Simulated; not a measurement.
Debugging a band structure of Cs2YCuCl6, space group Fm-3m (the DFT code, driven from Python).

The script, `cs2ycucl6_bands.py`:
```python
# -*- coding: utf-8 -*-
'''Bands of Cs2YCuCl6 along a path through the zone.'''

import dft as az
import numpy as np


def main():
    vectors = np.array([
        [0.0, 5.2715, 5.2715],
        [5.2715, 0.0, 5.2715],
        [5.2715, 5.2715, 0.0],
    ])
    crystal = (
        az.Lattice.of(vectors)
        .atom('Cs', (0.75, 0.75, 0.75))
        .atom('Cs', (0.25, 0.25, 0.25))
        .atom('Y', (0.5, 0.5, 0.5))
        .atom('Cu', (0.0, 0.0, 0.0))
        .atom('Cl', (0.7523, 0.2477, 0.2477))
        .atom('Cl', (0.2477, 0.2477, 0.7523))
        .atom('Cl', (0.2477, 0.7523, 0.7523))
        .atom('Cl', (0.2477, 0.7523, 0.2477))
        .atom('Cl', (0.7523, 0.2477, 0.7523))
        .atom('Cl', (0.7523, 0.7523, 0.2477))
    )

    # high-symmetry points in fractions of the reciprocal vectors
    path = [
        ('K', (0.375, 0.375, 0.75)),
        ('G', (0.0, 0.0, 0.0)),
        ('L', (0.5, 0.5, 0.5)),
        ('W', (0.5, 0.25, 0.75)),
        ('X', (0.5, 0.0, 0.5)),
    ]
    calculation = (
        crystal.calculation()
        .pseudopotentials('paw')
        .functional('pbesol')
        .occupations('Fixed')
        .basis(18 * az.Ha)
        .kpoints(3)
        .band_structure([point for _, point in path], intervals=8)
        .scf(extra_bands=6)
        .band_table()
        .forces()
    )
    result = calculation.run(threads=1, pin='off')
    data = result.report

    print('%-22s %14.5f eV' % ('F = E - TS', data['free_energy_ev']))
    print('%-22s %14.5f eV' % ('E', data['internal_energy_ev']))
    print('%-22s %14.5f eV' % ('Harris-Foulkes', data['harris_foulkes_ev']))
    print('%-22s %14.5f eV' % ('Fermi level', data['fermi_energy_ev']))

    fermi = data['fermi_energy_ev']
    print('levels less the Fermi level (eV) at the first k-points')
    for k, levels in list(zip(data['kpoints_frac'], data['eigenvalues_ev']))[:3]:
        print('k = ({:.3f}, {:.3f}, {:.3f})'.format(*k))
        print('   ', ' '.join(f'{e - fermi:.3f}' for e in levels))

    if result.unlabelled_reasons:
        print('not a label:', result.unlabelled_reasons)
    else:
        print(result.training_frame().splitlines()[0], 'atoms in the frame')

    bands = result.band_structure
    fermi = bands.fermi_energy_ev
    levels = bands.channels[0].eigenvalues_ev - fermi
    filled = round(data['n_electrons']) // 2
    valence, conduction = levels[:, filled - 1], levels[:, filled]
    print('k (fractions)              top valence  bottom conduction (eV)')
    for k, lo, hi in zip(bands.kpoints_frac, valence, conduction):
        print(f'{k[0]:7.3f} {k[1]:7.3f} {k[2]:7.3f} {lo:12.3f} {hi:13.3f}')
    print(f'on this path: least direct gap {np.min(conduction - valence):.3f} eV, least gap {conduction.min() - valence.max():.3f} eV')


if __name__ == '__main__':
    main()
```

```console
$ python cs2ycucl6_bands.py
F = E - TS               -27938.34283 eV
E                        -27938.34283 eV
Harris-Foulkes           -27938.34283 eV
Fermi level                   4.92727 eV
levels less the Fermi level (eV) at the first k-points
k = (0.000, 0.000, 0.000)
    -109.889 -67.479 -67.479 -67.479 -42.797 -22.869 -22.869 -22.869 -20.954 -20.937 -15.220 -14.773 -14.773 -14.753 -14.753 -14.753 -7.958 -7.958 -7.958 -7.812 -7.812 -7.812 -5.620 -4.006 -4.006 -4.006 -3.968 -3.968 -3.679 -3.679 -3.679 -2.774 -2.774 -2.774 -2.422 -2.422 -2.422 -2.180 -2.180 -2.180 -0.541 -0.541 -0.541 -0.153 -0.153 2.388 2.698 2.698 2.698 3.970 4.165
k = (0.000, 0.000, 0.333)
    -109.889 -67.479 -67.479 -67.479 -42.797 -22.869 -22.869 -22.869 -20.949 -20.941 -15.125 -14.883 -14.841 -14.841 -14.687 -14.687 -7.890 -7.890 -7.815 -7.815 -7.806 -7.738 -5.220 -4.437 -4.209 -4.209 -3.770 -3.657 -3.657 -3.555 -3.555 -3.177 -3.096 -3.096 -2.638 -2.555 -2.555 -2.430 -2.430 -2.341 -0.493 -0.478 -0.478 -0.000 0.000 2.748 2.833 2.833 3.315 4.557 4.629
k = (0.000, 0.333, 0.333)
    -109.889 -67.479 -67.479 -67.479 -42.797 -22.869 -22.869 -22.869 -20.949 -20.940 -15.132 -14.917 -14.769 -14.763 -14.763 -14.731 -7.868 -7.868 -7.782 -7.775 -7.775 -7.764 -5.303 -4.430 -4.019 -3.974 -3.967 -3.967 -3.649 -3.452 -3.452 -3.162 -2.998 -2.998 -2.920 -2.664 -2.664 -2.575 -2.575 -2.193 -0.542 -0.440 -0.440 -0.153 -0.088 2.662 2.775 3.008 3.008 4.641 4.972
10 atoms in the frame
Traceback (most recent call last):
  File "cs2ycucl6_bands.py", line 79, in <module>
    main()
    ~~~~^^
  File "cs2ycucl6_bands.py", line 68, in main
    fermi = bands.fermi_energy_ev
            ^^^^^^^^^^^^^^^^^^^^^
AttributeError: 'builtin_function_or_method' object has no attribute 'fermi_energy_ev'
$ echo $?
1
```

Find the fault and give the corrected script.

The fault: a method is named but not called. The change:

```diff
--- before
+++ after
@@ -66,3 +66,3 @@
 
-    bands = result.band_structure
+    bands = result.band_structure()
     fermi = bands.fermi_energy_ev
```

The mended script runs so:

`python cs2ycucl6_bands.py` gives:
```text
F = E - TS               -27938.34283 eV
E                        -27938.34283 eV
Harris-Foulkes           -27938.34283 eV
Fermi level                   4.92727 eV
levels less the Fermi level (eV) at the first k-points
k = (0.000, 0.000, 0.000)
    -109.889 -67.479 -67.479 -67.479 -42.797 -22.869 -22.869 -22.869 -20.954 -20.937 -15.220 -14.773 -14.773 -14.753 -14.753 -14.753 -7.958 -7.958 -7.958 -7.812 -7.812 -7.812 -5.620 -4.006 -4.006 -4.006 -3.968 -3.968 -3.679 -3.679 -3.679 -2.774 -2.774 -2.774 -2.422 -2.422 -2.422 -2.180 -2.180 -2.180 -0.541 -0.541 -0.541 -0.153 -0.153 2.388 2.698 2.698 2.698 3.970 4.165
k = (0.000, 0.000, 0.333)
    -109.889 -67.479 -67.479 -67.479 -42.797 -22.869 -22.869 -22.869 -20.949 -20.941 -15.125 -14.883 -14.841 -14.841 -14.687 -14.687 -7.890 -7.890 -7.815 -7.815 -7.806 -7.738 -5.220 -4.437 -4.209 -4.209 -3.770 -3.657 -3.657 -3.555 -3.555 -3.177 -3.096 -3.096 -2.638 -2.555 -2.555 -2.430 -2.430 -2.341 -0.493 -0.478 -0.478 -0.000 0.000 2.748 2.833 2.833 3.315 4.557 4.629
k = (0.000, 0.333, 0.333)
    -109.889 -67.479 -67.479 -67.479 -42.797 -22.869 -22.869 -22.869 -20.949 -20.940 -15.132 -14.917 -14.769 -14.763 -14.763 -14.731 -7.868 -7.868 -7.782 -7.775 -7.775 -7.764 -5.303 -4.430 -4.019 -3.974 -3.967 -3.967 -3.649 -3.452 -3.452 -3.162 -2.998 -2.998 -2.920 -2.664 -2.664 -2.575 -2.575 -2.193 -0.542 -0.440 -0.440 -0.153 -0.088 2.662 2.775 3.008 3.008 4.641 4.972
10 atoms in the frame
k (fractions)              top valence  bottom conduction (eV)
  0.375   0.375   0.750       -0.055         2.700
  0.328   0.328   0.656        0.001         2.812
  0.281   0.281   0.562        0.040         2.836
  0.234   0.234   0.469        0.048         2.829
  0.188   0.188   0.375        0.021         2.802
  0.141   0.141   0.281       -0.031         2.756
  0.094   0.094   0.188       -0.090         2.616
  0.047   0.047   0.094       -0.136         2.451
  0.000   0.000   0.000       -0.153         2.388
  0.062   0.062   0.062       -0.145         2.430
  0.125   0.125   0.125       -0.123         2.546
  0.188   0.188   0.188       -0.090         2.676
  0.250   0.250   0.250       -0.051         2.719
  0.312   0.312   0.312       -0.012         2.742
  0.375   0.375   0.375        0.021         2.759
  0.438   0.438   0.438        0.043         2.771
  0.500   0.500   0.500        0.051         2.775
  0.500   0.469   0.531        0.048         2.783
  0.500   0.438   0.562        0.040         2.806
  0.500   0.406   0.594        0.027         2.835
  0.500   0.375   0.625        0.011         2.865
  0.500   0.344   0.656       -0.006         2.878
  0.500   0.312   0.688       -0.020         2.836
  0.500   0.281   0.719       -0.030         2.788
  0.500   0.250   0.750       -0.033         2.770
  0.500   0.219   0.719       -0.038         2.752
  0.500   0.187   0.688       -0.051         2.704
  0.500   0.156   0.656       -0.070         2.639
  0.500   0.125   0.625       -0.094         2.570
  0.500   0.094   0.594       -0.117         2.507
  0.500   0.062   0.562       -0.137         2.458
  0.500   0.031   0.531       -0.149         2.427
  0.500   0.000   0.500       -0.153         2.417
on this path: least direct gap 2.542 eV, least gap 2.338 eV
```

What to keep in mind:
- Total energies depend on the potentials; only differences at equal settings carry meaning. A total without «per atom» is that of the cell as typed.
- Spin is left out of this run.
- Along an axis with an odd division the mesh misses the point at one half; a gap read on a finite mesh is an upper bound on this functional's gap.
- Semilocal gaps usually lie well under measured ones.
- The computed bands are complete only to about 4.2 eV above the Fermi level.
- The Fermi level of a run with fixed occupations marks the highest occupied state on its mesh, not mid-gap.
- An absolute Fermi energy rests on an arbitrary zero of the periodic potential and has no direct meaning.
- Without a Hubbard U or exact exchange, semilocal functionals often make such 3d compounds metallic or too weakly gapped.
- This cell is a computed structure, which may not be the phase found in nature.
- Gaps and levels are Kohn-Sham values on a finite set of k-points, without spin-orbit coupling.
- Run time: 16 s on 1 thread of Intel(R) Xeon(R) Platinum 8488C (Sapphire Rapids) (shared host), peak memory 0.79 GiB.

(A comment or docstring line of the script was reworded after the run, the code is as it ran; lines on the test bed's own set-up are left out of the output.)
